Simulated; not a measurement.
# Cis-Ni(CN)2(CO)2 (C4N2NiO2): a spread of methods and bases

How do the results and run time of cis-Ni(CN)2(CO)2 (C4N2NiO2) respond when the settings are drawn wide?

The runs use an electronic-structure code, Gaussian basis; the settings change from run to run.

1 further run of the same task is left out (it didn't finish).

## 1. The relaxed structure

The geometry comes from an earlier relaxation with PBE0-D4/def2-SVP; it is a stationary point, not always the lowest conformer.

9 atoms, charge 0, spin multiplicity 1.

Atoms are counted from 1 here; the program's logs count them from 0.

Bond lengths: Ni1–C2 1.840 Å, Ni1–C4 1.840 Å, Ni1–C6 1.827 Å, Ni1–C8 1.827 Å, C2–N3 1.163 Å, C4–N5 1.163 Å, C6–O7 1.126 Å, C8–O9 1.126 Å. Angles: C2–Ni1–C4 85.9°, C2–Ni1–C6 171.8°, C2–Ni1–C8 85.9°, C4–Ni1–C6 85.9°, C4–Ni1–C8 171.8°, C6–Ni1–C8 102.3°, Ni1–C2–N3 175.4°, Ni1–C4–N5 175.4°, Ni1–C6–O7 176.9°, Ni1–C8–O9 176.9°.

## 2. wB97X/def2-SVPD

Set apart from the defaults: charge +1, multiplicity 2, coordinates scaled by 0.92, finite nuclei, the search for lower states set to off.

Contents of in.yaml:

```yaml
crystal:
  periodic: [false, false, false]
  atoms:
    - {symbol: Ni, position_ang: [-0.076242, -0.076241, 0.000685]}
    - {symbol: C, position_ang: [1.615423, -0.015296, -0.025816]}
    - {symbol: N, position_ang: [2.683812, -0.061923, -0.043381]}
    - {symbol: C, position_ang: [-0.015342, 1.615592, 0.012765]}
    - {symbol: N, position_ang: [-0.061964, 2.684087, 0.021977]}
    - {symbol: C, position_ang: [-1.747618, 0.103123, 0.028150]}
    - {symbol: O, position_ang: [-2.770053, 0.268709, 0.045183]}
    - {symbol: C, position_ang: [0.103180, -1.747766, -0.014665]}
    - {symbol: O, position_ang: [0.268804, -2.770286, -0.024889]}
basis:
  gaussian: {orbitals: def2-SVPD, nuclear_model: gaussian}
total_charge: 1
magnetization: {spin_polarized: true, initial_magnetization: 1}
hamiltonian: {xc: {name: wB97X}}
scf: {lower_state_search: off}
```

Started as:

```
> dft run in.yaml --threads 4 --pin off --events-out ev --progress --plain --max-ram 8704MiB
```

The log of the run (excerpt; [...] marks lines left out):

```text
Functional definition: wB97X
  name "wB97X"
  cite "Chai & Head-Gordon, J. Chem. Phys. 128, 084106 (2008) doi:10.1063/1.2834918"
  cite "Becke, J. Chem. Phys. 107, 8554 (1997) doi:10.1063/1.475007"
[...]
  # The coefficients of nought are those of the uniform gas.
[...]
      + exact_x_lr(omega)
[...]
      + integral(e_c_pw_opposite_spin*poly(b97_u_opposite, 1, cos1, cos2, cos3, cos4))
[...]
1817 factors; their error is unknown
519 factors; integrals over basis functions are off by at most 2.3e-5 eV
[...]
mean field -52233.30118934 eV, -1919.5384137051 hartree, gradient 2.9e-6 eV, S^2 0.754015; 0 other end points of the search recorded, 0 dependent functions left out
reference -52233.30111421 eV, -1919.5384109440 hartree; 41, 40 occupied and 159, 160 virtual orbitals, 1817 factors
Total energy: -52233.30111421 eV, -1919.5384109440 hartree
Checks for a lower state left out: stability, starts, cluster_reference, orbital_swaps, neighbouring_geometries, increment
```

Wall time 33 s (4 threads of Arm Neoverse N1, shared host); peak memory 1.2 GiB.

⟨S²⟩ 0.754.

## 3. r2SCAN/6-31G*

This run has D3(BJ) dispersion.

Contents of in.yaml:

```yaml
crystal:
  periodic: [false, false, false]
  atoms:
    - {symbol: Ni, position_ang: [-0.082872, -0.082870, 0.000745]}
    - {symbol: C, position_ang: [1.755894, -0.016626, -0.028061]}
    - {symbol: N, position_ang: [2.917187, -0.067307, -0.047153]}
    - {symbol: C, position_ang: [-0.016676, 1.756079, 0.013875]}
    - {symbol: N, position_ang: [-0.067352, 2.917485, 0.023888]}
    - {symbol: C, position_ang: [-1.899584, 0.112091, 0.030598]}
    - {symbol: O, position_ang: [-3.010927, 0.292075, 0.049112]}
    - {symbol: C, position_ang: [0.112153, -1.899745, -0.015940]}
    - {symbol: O, position_ang: [0.292178, -3.011181, -0.027053]}
basis:
  gaussian: {orbitals: "6-31G*"}
hamiltonian: {xc: {name: r2SCAN}, dispersion: d3bj}
output: {forces: true}
```

The command is unchanged.

The log of the run (excerpt; [...] marks lines left out):

```text
Warning: the engine holds no damping parameters fitted to this dispersion correction and functional, so the run takes those fitted to r2scan beside the three-body term, which d3bj leaves out (hamiltonian.dispersion, under Limitations)
Functional definition: r2SCAN
  name "r2SCAN"
  cite "Furness, Kaplan, Ning, Perdew & Sun, J. Phys. Chem. Lett. 11, 8208 (2020) doi:10.1021/acs.jpclett.0c02405"
  cite "Furness, Kaplan, Ning, Perdew & Sun, J. Phys. Chem. Lett. 11, 9248 (2020) doi:10.1021/acs.jpclett.0c03077"
  parent r2scan
[...]
1621 factors; their error is unknown
[...]
mean field -52252.92070958 eV, -1920.2594177754 hartree, gradient 2.1e-5 eV, S^2 0.000000; 0 other end points of the search recorded, 0 dependent functions left out
[...]
reference -52252.92072498 eV, -1920.2594183412 hartree; 41, 41 occupied and 115, 115 virtual orbitals, 1621 factors
Total energy: -52253.00519323 eV, -1920.2625224924 hartree
Atom 0 at    -0.082872    -0.082870     0.000745 Å, force    -0.225383    -0.225447     0.001771 eV/Å
Atom 1 at     1.755894    -0.016626    -0.028061 Å, force    -1.345624     0.061870     0.022166 eV/Å
Atom 2 at     2.917187    -0.067307    -0.047153 Å, force     1.007704    -0.047515    -0.016567 eV/Å
Atom 3 at    -0.016676     1.756079     0.013875 Å, force     0.061869    -1.345909    -0.011622 eV/Å
Atom 4 at    -0.067352     2.917485     0.023888 Å, force    -0.047533     1.007910     0.008711 eV/Å
Atom 5 at    -1.899584     0.112091     0.030598 Å, force     2.545630    -0.538257    -0.043412 eV/Å
Atom 6 at    -3.010927     0.292075     0.049112 Å, force    -1.786717     0.328360     0.030076 eV/Å
Atom 7 at     0.112153    -1.899745    -0.015940 Å, force    -0.538349     2.545724     0.027313 eV/Å
Atom 8 at     0.292178    -3.011181    -0.027053 Å, force     0.328402    -1.786736    -0.018437 eV/Å
Dipole moment:    -1.054984    -1.055116     0.008656 e Å
```

It took 8 s on 4 threads of Arm Neoverse N1, shared host.

Largest force 2.602 eV/Å, dipole 7.17 D.

## 4. B3LYP5/def2-TZVPP

Edit in.yaml of step 3 so:

```diff
@@ -13,4 +13,4 @@
 basis:
-  gaussian: {orbitals: "6-31G*"}
-hamiltonian: {xc: {name: r2SCAN}, dispersion: d3bj}
+  gaussian: {orbitals: def2-TZVPP}
+hamiltonian: {xc: {name: B3LYP5}}
 output: {forces: true}
```

The command is unchanged.

The log of the run (excerpt; [...] marks lines left out):

```text
Functional definition: B3LYP5
  name "B3LYP5"
  cite "Stephens, Devlin, Chabalowski & Frisch, J. Phys. Chem. 98, 11623 (1994) doi:10.1021/j100096a001"
  cite "Becke, Phys. Rev. A 38, 3098 (1988) doi:10.1103/PhysRevA.38.3098"
  cite "Lee, Yang & Parr, Phys. Rev. B 37, 785 (1988) doi:10.1103/PhysRevB.37.785"
  cite "Vosko, Wilk & Nusair, Can. J. Phys. 58, 1200 (1980) doi:10.1139/p80-159"
[...]
1862 factors; their error is unknown
[...]
mean field -52262.14545427 eV, -1920.5984208899 hartree, gradient 6.1e-5 eV, S^2 0.000000; 0 other end points of the search recorded, 0 dependent functions left out
[...]
reference -52262.14572241 eV, -1920.5984307439 hartree; 41, 41 occupied and 271, 271 virtual orbitals, 1862 factors
Total energy: -52262.14572241 eV, -1920.5984307439 hartree
Atom 0 at    -0.082872    -0.082870     0.000745 Å, force     0.080405     0.080388    -0.000719 eV/Å
Atom 1 at     1.755894    -0.016626    -0.028061 Å, force     1.111814    -0.070123    -0.018319 eV/Å
Atom 2 at     2.917187    -0.067307    -0.047153 Å, force    -0.756455     0.034148     0.012552 eV/Å
Atom 3 at    -0.016676     1.756079     0.013875 Å, force    -0.070126     1.111774     0.009969 eV/Å
Atom 4 at    -0.067352     2.917485     0.023888 Å, force     0.034117    -0.756431    -0.006720 eV/Å
Atom 5 at    -1.899584     0.112091     0.030598 Å, force    -0.695118     0.020726     0.011004 eV/Å
Atom 6 at    -3.010927     0.292075     0.049112 Å, force     0.317853    -0.043191    -0.005115 eV/Å
Atom 7 at     0.112153    -1.899745    -0.015940 Å, force     0.020737    -0.695283    -0.005741 eV/Å
Atom 8 at     0.292178    -3.011181    -0.027053 Å, force    -0.043226     0.317993     0.003089 eV/Å
Dipole moment:    -1.179679    -1.179826     0.009676 e Å
```

Run time: 17 s. Hardware: 4 threads of Arm Neoverse N1, shared host; peak memory 1.3 GiB.

Largest force 1.114 eV/Å, dipole 8.01 D.

## 5. wB97X/STO-3G

This run has the search for lower states set to full.

Edit in.yaml of step 4 so:

```diff
@@ -13,4 +13,5 @@
 basis:
-  gaussian: {orbitals: def2-TZVPP}
-hamiltonian: {xc: {name: B3LYP5}}
+  gaussian: {orbitals: STO-3G}
+hamiltonian: {xc: {name: wB97X}}
+scf: {lower_state_search: full}
 output: {forces: true}
```

Launched as before.

The log of the run (excerpt; [...] marks lines left out):

```text
Functional definition: wB97X
  name "wB97X"
  cite "Chai & Head-Gordon, J. Chem. Phys. 128, 084106 (2008) doi:10.1063/1.2834918"
  cite "Becke, J. Chem. Phys. 107, 8554 (1997) doi:10.1063/1.475007"
[...]
  # The coefficients of nought are those of the uniform gas.
[...]
      + exact_x_lr(omega)
[...]
      + integral(e_c_pw_opposite_spin*poly(b97_u_opposite, 1, cos1, cos2, cos3, cos4))
720 factors; integrals over basis functions are off by at most 6.1e-4 eV
222 factors; integrals over basis functions are off by at most 6.6e-7 eV
[...]
mean field -51652.04385372 eV, -1898.1776006115 hartree, gradient 1.0e-5 eV, S^2 0.000000; 8 other end points of the search recorded, 0 dependent functions left out
[...]
reference -51652.04383580 eV, -1898.1775999530 hartree; 41, 41 occupied and 17, 17 virtual orbitals, 720 factors
Total energy: -51652.04383580 eV, -1898.1775999530 hartree
Atom 0 at    -0.082872    -0.082870     0.000745 Å, force    -1.771692    -1.772014     0.014227 eV/Å
Atom 1 at     1.755894    -0.016626    -0.028061 Å, force    -5.788995    -0.491092     0.088651 eV/Å
Atom 2 at     2.917187    -0.067307    -0.047153 Å, force     4.121044     0.010704    -0.066063 eV/Å
Atom 3 at    -0.016676     1.756079     0.013875 Å, force    -0.490964    -5.789767    -0.037042 eV/Å
Atom 4 at    -0.067352     2.917485     0.023888 Å, force     0.010667     4.121592     0.032200 eV/Å
Atom 5 at    -1.899584     0.112091     0.030598 Å, force    13.787768    -2.199365    -0.231188 eV/Å
Atom 6 at    -3.010927     0.292075     0.049112 Å, force    -9.233997     1.565700     0.154828 eV/Å
Atom 7 at     0.112153    -1.899745    -0.015940 Å, force    -2.199838    13.788849     0.137996 eV/Å
Atom 8 at     0.292178    -3.011181    -0.027053 Å, force     1.566007    -9.234608    -0.093608 eV/Å
Dipole moment:    -0.931275    -0.931378     0.007645 e Å
```

Wall time 17 s (4 threads of Arm Neoverse N1, shared host).

Largest force 13.964 eV/Å, dipole 6.33 D.

## 6. BLYP/def2-TZVP

Set apart from the defaults: coordinates scaled by 0.96, a point charge of 0.50 e beside it.

Contents of in.yaml:

```yaml
crystal:
  periodic: [false, false, false]
  atoms:
    - {symbol: Ni, position_ang: [-0.079557, -0.079556, 0.000715]}
    - {symbol: C, position_ang: [1.685659, -0.015961, -0.026939]}
    - {symbol: N, position_ang: [2.800500, -0.064615, -0.045267]}
    - {symbol: C, position_ang: [-0.016009, 1.685836, 0.013320]}
    - {symbol: N, position_ang: [-0.064658, 2.800786, 0.022933]}
    - {symbol: C, position_ang: [-1.823601, 0.107607, 0.029374]}
    - {symbol: O, position_ang: [-2.890490, 0.280392, 0.047147]}
    - {symbol: C, position_ang: [0.107667, -1.823755, -0.015303]}
    - {symbol: O, position_ang: [0.280491, -2.890734, -0.025971]}
basis:
  gaussian: {orbitals: def2-TZVP, point_charges: [{charge: 0.50, position_ang: [7.465, -0.348, -0.989]}]}
hamiltonian: {xc: {name: BLYP}}
scf: {omitted_lower_state_checks: [starts]}
output: {forces: true}
```

The command is unchanged.

The log of the run (excerpt; [...] marks lines left out):

```text
Functional definition: BLYP
  name "BLYP"
  cite "Becke, Phys. Rev. A 38, 3098 (1988) doi:10.1103/PhysRevA.38.3098"
  cite "Lee, Yang & Parr, Phys. Rev. B 37, 785 (1988) doi:10.1103/PhysRevB.37.785"
[...]
1779 factors; their error is unknown
[...]
mean field -52270.30718917 eV, -1920.8983591153 hartree, gradient 7.7e-5 eV, S^2 0.000000; 0 other end points of the search recorded, 0 dependent functions left out
[...]
reference -52270.30754690 eV, -1920.8983722615 hartree; 41, 41 occupied and 252, 252 virtual orbitals, 1779 factors
Total energy: -52270.30754690 eV, -1920.8983722615 hartree
Atom 0 at    -0.079557    -0.079556     0.000715 Å, force    -0.557932    -0.647591     0.008018 eV/Å
Atom 1 at     1.685659    -0.015961    -0.026939 Å, force    -4.370872     0.381530     0.078262 eV/Å
Atom 2 at     2.800500    -0.064615    -0.045267 Å, force     6.802034    -0.275421    -0.139438 eV/Å
Atom 3 at    -0.016009     1.685836     0.013320 Å, force     0.337824    -4.458442    -0.040191 eV/Å
Atom 4 at    -0.064658     2.800786     0.022933 Å, force    -0.243754     6.771070     0.054325 eV/Å
Atom 5 at    -1.823601     0.107607     0.029374 Å, force     6.035023    -1.187375    -0.101578 eV/Å
Atom 6 at    -2.890490     0.280392     0.047147 Å, force    -7.945319     1.277696     0.132672 eV/Å
Atom 7 at     0.107667    -1.823755    -0.015303 Å, force    -1.298643     6.164370     0.070163 eV/Å
Atom 8 at     0.280491    -2.890734    -0.025971 Å, force     1.313581    -8.045006    -0.081464 eV/Å
Dipole moment:    -1.226877    -1.061197     0.020180 e Å
Checks for a lower state left out: starts
```

It took 11 s on 4 threads of Arm Neoverse N1, shared host.

Largest force 8.152 eV/Å, dipole 7.79 D.

## 7. SPW92/def2-mTZVP

Options: relativity set to scalar, high accuracy.

Contents of in.yaml:

```yaml
crystal:
  periodic: [false, false, false]
  atoms:
    - {symbol: Ni, position_ang: [-0.082872, -0.082870, 0.000745]}
    - {symbol: C, position_ang: [1.755894, -0.016626, -0.028061]}
    - {symbol: N, position_ang: [2.917187, -0.067307, -0.047153]}
    - {symbol: C, position_ang: [-0.016676, 1.756079, 0.013875]}
    - {symbol: N, position_ang: [-0.067352, 2.917485, 0.023888]}
    - {symbol: C, position_ang: [-1.899584, 0.112091, 0.030598]}
    - {symbol: O, position_ang: [-3.010927, 0.292075, 0.049112]}
    - {symbol: C, position_ang: [0.112153, -1.899745, -0.015940]}
    - {symbol: O, position_ang: [0.292178, -3.011181, -0.027053]}
basis:
  gaussian: {orbitals: def2-mTZVP}
hamiltonian: {xc: {name: SPW92}, pseudopotentials: {relativity: scalar}}
accuracy: high
scf: {omitted_lower_state_checks: [starts]}
output: {forces: true}
```

The command is unchanged.

The log of the run (excerpt; [...] marks lines left out):

```text
Functional definition: SPW92
  name "SPW92"
  cite "Dirac, Proc. Camb. Phil. Soc. 26, 376 (1930) doi:10.1017/S0305004100016108"
  cite "Slater, Phys. Rev. 81, 385 (1951) doi:10.1103/PhysRev.81.385"
  cite "Perdew & Wang, Phys. Rev. B 45, 13244 (1992) doi:10.1103/PhysRevB.45.13244"
[...]
3859 factors; integrals over basis functions are off by at most 4.6e-8 eV
[...]
mean field -52383.86315512 eV, -1925.0714638928 hartree, gradient 6.3e-8 eV, S^2 0.000000; 0 other end points of the search recorded, 0 dependent functions left out
[...]
reference -52383.86315921 eV, -1925.0714640431 hartree; 41, 41 occupied and 154, 154 virtual orbitals, 3859 factors
Total energy: -52383.86315921 eV, -1925.0714640431 hartree
Relativity: scalar
Atom 0 at    -0.082872    -0.082870     0.000745 Å, force    -0.337816    -0.337890     0.002621 eV/Å
Atom 1 at     1.755894    -0.016626    -0.028061 Å, force    -0.893227     0.027915     0.014529 eV/Å
Atom 2 at     2.917187    -0.067307    -0.047153 Å, force     0.262515     0.004872    -0.004067 eV/Å
Atom 3 at    -0.016676     1.756079     0.013875 Å, force     0.027940    -0.893458    -0.007262 eV/Å
Atom 4 at    -0.067352     2.917485     0.023888 Å, force     0.004841     0.262640     0.001809 eV/Å
Atom 5 at    -1.899584     0.112091     0.030598 Å, force     2.119405    -0.311088    -0.035245 eV/Å
Atom 6 at    -3.010927     0.292075     0.049112 Å, force    -1.058965     0.186463     0.017879 eV/Å
Atom 7 at     0.112153    -1.899745    -0.015940 Å, force    -0.311174     2.119482     0.020530 eV/Å
Atom 8 at     0.292178    -3.011181    -0.027053 Å, force     0.186480    -1.058935    -0.010795 eV/Å
Dipole moment:    -1.066307    -1.066440     0.008743 e Å
Checks for a lower state left out: starts
```

Wall time 17 s (4 threads of Arm Neoverse N1, shared host); peak memory 0.96 GiB.

Largest force 2.142 eV/Å, dipole 7.24 D.

## 8. The runs in one table

```tsv
level	charge	multiplicity	geometry	functions	energy (eV)	time
wB97X/def2-SVPD	1	2	scaled	200	-52233.301	33 s
r2SCAN/6-31G*	0	1	relaxed	156	-52253.005	8 s
B3LYP5/def2-TZVPP	0	1	relaxed	312	-52262.146	17 s
wB97X/STO-3G	0	1	relaxed	58	-51652.044	17 s
BLYP/def2-TZVP	0	1	scaled, point charge	293	-52270.308	11 s
SPW92/def2-mTZVP	0	1	relaxed	195	-52383.863	17 s
```

## 9. Outcome

```
                                         quantity                  value
                                             runs                      6
                                         quickest     r2SCAN/6-31G*, 8 s
                                          slowest  wB97X/def2-SVPD, 33 s
spread of total energies, same state and geometry               731.8 eV
                  dipole, same state and geometry         6.33 to 8.01 D
```

What this shows: Run time spans a factor of 4, from r2SCAN/6-31G* to wB97X/def2-SVPD. The jobs differ in tasks and options as well as level. The totals spread over 732 eV; they can't be compared across methods or bases. Some of these runs are scalar-relativistic and others not, which shifts the totals of all-electron atoms past neon by eV; core potentials, where a basis has them, take the core out of the total altogether. At the PBE0-D4/def2-SVP geometry and in the same state, runs without warnings or point charges leave forces up to 13.96 eV/Å (wB97X/STO-3G). At that geometry and state the dipole changes by 27 % between the lowest and highest value.
